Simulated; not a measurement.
**AlBH5NS: inputs that go wrong**

Aim: try 3 inputs for AlBH5NS as typed, read how each ends, and find what has to change.

Method: the settings change from run to run; program: unnamed code, Gaussian basis.

## Step 1: The relaxed structure

The structure was relaxed beforehand with PBE0-D4 in a triple-zeta def2 set.

9 atoms, charge 0, spin multiplicity 1.

Atoms are counted from 1 here; the program's logs count them from 0.

Bond lengths: B1–S2 1.780 Å, B1–H5 1.193 Å, B1–H6 1.194 Å, S2–Al3 2.214 Å, Al3–N4 1.758 Å, Al3–H7 1.576 Å, N4–H8 1.007 Å, N4–H9 1.006 Å. Angles: S2–B1–H5 117.1°, S2–B1–H6 122.6°, H5–B1–H6 120.3°, B1–S2–Al3 101.4°, S2–Al3–N4 121.6°, S2–Al3–H7 118.2°, N4–Al3–H7 120.1°, Al3–N4–H8 123.2°, Al3–N4–H9 126.1°, H8–N4–H9 110.7°.

## Step 2: Attempt 1

in.yaml

```yaml
crystal:
  periodic: [false, false, false]
  atoms:
    - {symbol: B, position_ang: [-1.774894, 0.850524, 0.026722]}
    - {symbol: S, position_ang: [-1.005907, 0.436301, 1.577258]}
    - {symbol: Al, position_ang: [0.900148, -0.457983, 0.893989]}
    - {symbol: N, position_ang: [1.293313, -0.598037, -0.813867]}
    - {symbol: H, position_ang: [-2.850566, 1.365148, 0.073099]}
    - {symbol: H, position_ang: [-1.255833, 0.632418, -1.026684]}
    - {symbol: H, position_ang: [1.913911, -0.974877, 1.984200]}
    - {symbol: H, position_ang: [2.152997, -1.000682, -1.150533]}
    - {symbol: H, position_ang: [0.715232, -0.299111, -1.581284]}
basis:
  gaussian: {orbitals: "6-31++G**", fitting: {mean_field: cc-pVTZ-jkfit}}
magnetization: {spin_polarized: true, initial_magnetization: 0}
hamiltonian: {xc: {name: M06-2X}, dispersion: d4}
output: {forces: true}
```

Started as:

```
$ dft run in.yaml --threads 2 --pin off --events-out ev --progress --plain --max-ram 4352MiB
```

What it wrote:

```text
Error: YAML parse error: error: line 16 column 19: hamiltonian.xc: no functional is named "M06-2X"; the names, which are not case-sensitive, are SVWN5, SPW92, PBE, PBE0, PBEsol, revPBE, revPBE0, RPBE, rPW86-PBE, HSE06, wPBEh, LC-wPBE, HISS, HF, BLYP, B3LYP, B3LYP5, BHLYP, CAM-B3LYP, r2SCAN, r2SCANh, r2SCAN0, r2SCAN50, B97, wB97, wB97X, wB97X-V, B97M-V, wB97M-V, B2PLYP, B2GP-PLYP, PBE0-DH, PBE-QIDH
  --> <input>:16:19
   |
14 |   gaussian: {orbitals: "6-31++G**", fitting: {mean_field: cc-pVTZ-jkfit}}
15 | magnetization: {spin_polarized: true, initial_magnetization: 0}
16 | hamiltonian: {xc: {name: M06-2X}, dispersion: d4}
   |                   ^ hamiltonian.xc: no functional is named "M06-2X"; the names, which are not case-sensitive, are SVWN5, SPW92, PBE, PBE0, PBEsol, revPBE, revPBE0, RPBE, rPW86-PBE, HSE06, wPBEh, LC-wPBE, HISS, HF, BLYP, B3LYP, B3LYP5, BHLYP, CAM-B3LYP, r2SCAN, r2SCANh, r2SCAN0, r2SCAN50, B97, wB97, wB97X, wB97X-V, B97M-V, wB97M-V, B2PLYP, B2GP-PLYP, PBE0-DH, PBE-QIDH
17 | output: {forces: true}
   |
```

It took 0.05 s on 2 threads of Arm Neoverse V2, shared host.

Diagnosis: The program refused the input. The method's name isn't one that the program takes here. To mend it, name a functional that the program knows.

## Step 3: Attempt 2

in.yaml

```yaml
crystal:
  periodic: [false, false, false]
  atoms:
    - {symbol: B, position_ang: [-1.064936, 0.595367, 0.016033]}
    - {symbol: S, position_ang: [-0.704135, 0.261780, 0.946355]}
    - {symbol: Al, position_ang: [0.630104, -0.320588, 0.536393]}
    - {symbol: N, position_ang: [0.905319, -0.418626, -0.569707]}
    - {symbol: H, position_ang: [-1.995396, 0.819089, 0.043859]}
    - {symbol: H, position_ang: [-0.879083, 0.379451, -0.718679]}
    - {symbol: H, position_ang: [1.339737, -0.584926, 1.190520]}
    - {symbol: H, position_ang: [1.507098, -0.600409, -0.805373]}
    - {symbol: H, position_ang: [0.500662, -0.209378, -1.106899]}
basis:
  gaussian: {orbitals: 6-31G}
magnetization: {spin_polarized: true, initial_magnetization: 2}
hamiltonian: {xc: {name: r2SCAN}}
```

The command is unchanged.

What it wrote:

```text
Functional definition: r2SCAN
  name "r2SCAN"
  cite "Furness, Kaplan, Ning, Perdew & Sun, J. Phys. Chem. Lett. 11, 8208 (2020) doi:10.1021/acs.jpclett.0c02405"
  cite "Furness, Kaplan, Ning, Perdew & Sun, J. Phys. Chem. Lett. 11, 9248 (2020) doi:10.1021/acs.jpclett.0c03077"
  parent r2scan
  parameter k0 = 0.174
  parameter k1 = 0.065
  parameter a1 = 4.9479
  exchange = r2scan_x(k0 = k0, k1 = k1, a1 = a1)
  correlation = r2scan_c
705 factors; integrals over basis functions are off by at most 1.6e-4 eV
mean field evaluation 1: about -19575.4062 eV, gradient 6.8e1 eV
mean field evaluation 2: about -19537.1416 eV, gradient 1.0e2 eV
mean field evaluation 4: about -19595.8121 eV, gradient 1.2e1 eV
mean field evaluation 8: about -19596.8574 eV, gradient 1.5e-1 eV
mean field evaluation 16: about -19596.8576 eV, gradient 3.8e-5 eV
mean field -19596.85756443 eV, -720.1712322655 hartree, gradient 3.8e-5 eV, S^2 2.003652; 0 other end points of the search recorded, 0 dependent functions left out
reference -19596.85758112 eV, -720.1712328790 hartree; 24, 22 occupied and 30, 32 virtual orbitals, 705 factors
Total energy: -19596.85758112 eV, -720.1712328790 hartree
```

Wall time 3 s (2 threads of Arm Neoverse V2, shared host).

What is wrong: The run converged, but a converged run isn't a right one. The geometry is squeezed well below its size. The shortest distance is 0.67 Å (N4–H8), against 1.01 Å in the relaxed molecule. It also asks for charge 0 and multiplicity 3, another species or state than the molecule above. Its energy is no property of the relaxed molecule. Cure: use the relaxed coordinates, and set charge and spin to those of the species named.

## Step 4: Attempt 3

in.yaml

```yaml
crystal:
  periodic: [true, true, true]
  atoms:
    - {symbol: B, position_ang: [-1.756465, 0.838710, -0.020780]}
    - {symbol: S, position_ang: [-1.000228, 0.453049, 1.557470]}
    - {symbol: Al, position_ang: [0.920792, -0.497618, 0.908803]}
    - {symbol: N, position_ang: [1.285118, -0.552048, -0.810568]}
    - {symbol: H, position_ang: [-2.854028, 1.370111, 0.072840]}
    - {symbol: H, position_ang: [-1.210179, 0.563644, -0.996597]}
    - {symbol: H, position_ang: [1.948507, -0.908364, 1.972030]}
    - {symbol: H, position_ang: [2.185076, -0.956241, -1.125823]}
    - {symbol: H, position_ang: [0.743068, -0.249664, -1.622293]}
basis:
  gaussian: {orbitals: 6-31G}
magnetization: {spin_polarized: true, initial_magnetization: 2}
hamiltonian: {xc: {name: HF}}
output: {forces: true}
```

The command is unchanged.

What it wrote:

```text
Error: YAML parse error: error: line 2 column 3: crystal: missing field `lattice` (a structure is typed as `lattice` and `atoms`, a molecule's as `atoms` in Å alone, or read from a run's directory, `checkpoint`)
 --> <input>:2:3
  |
1 | crystal:
2 |   periodic: [true, true, true]
  |   ^ crystal: missing field `lattice` (a structure is typed as `lattice` and `atoms`, a molecule's as `atoms` in Å alone, or read from a run's directory, `checkpoint`)
3 |   atoms:
4 |     - {symbol: B, position_ang: [-1.756465, 0.838710, -0.020780]}
  |
```

It took 0.05 s on 2 threads of Arm Neoverse V2, shared host.

Diagnosis: Refused before any calculation. The molecule is marked periodic without a cell. It also asks for charge 0 and multiplicity 3, another species or state than the molecule above. Its coordinates are also moved off the relaxed structure. Cure: set periodic to false, or give a lattice, and set charge and spin to those of the species named.

## Step 5: Summary

```tsv
attempt	level	ended	cause	time
1	M06-2X/6-31++G**	refused	the method's name isn't one that the program takes here	0.05 s
2	r2SCAN/6-31G	converged	the geometry is squeezed well below its size	3 s
3	HF/6-31G	refused	the molecule is marked periodic without a cell	0.05 s
```

2 refused, 1 converged. A refusal costs next to no computing time. The dangerous case is the input that converges on a wrong geometry, charge, spin, basis or grid: often only a look at the input shows it.
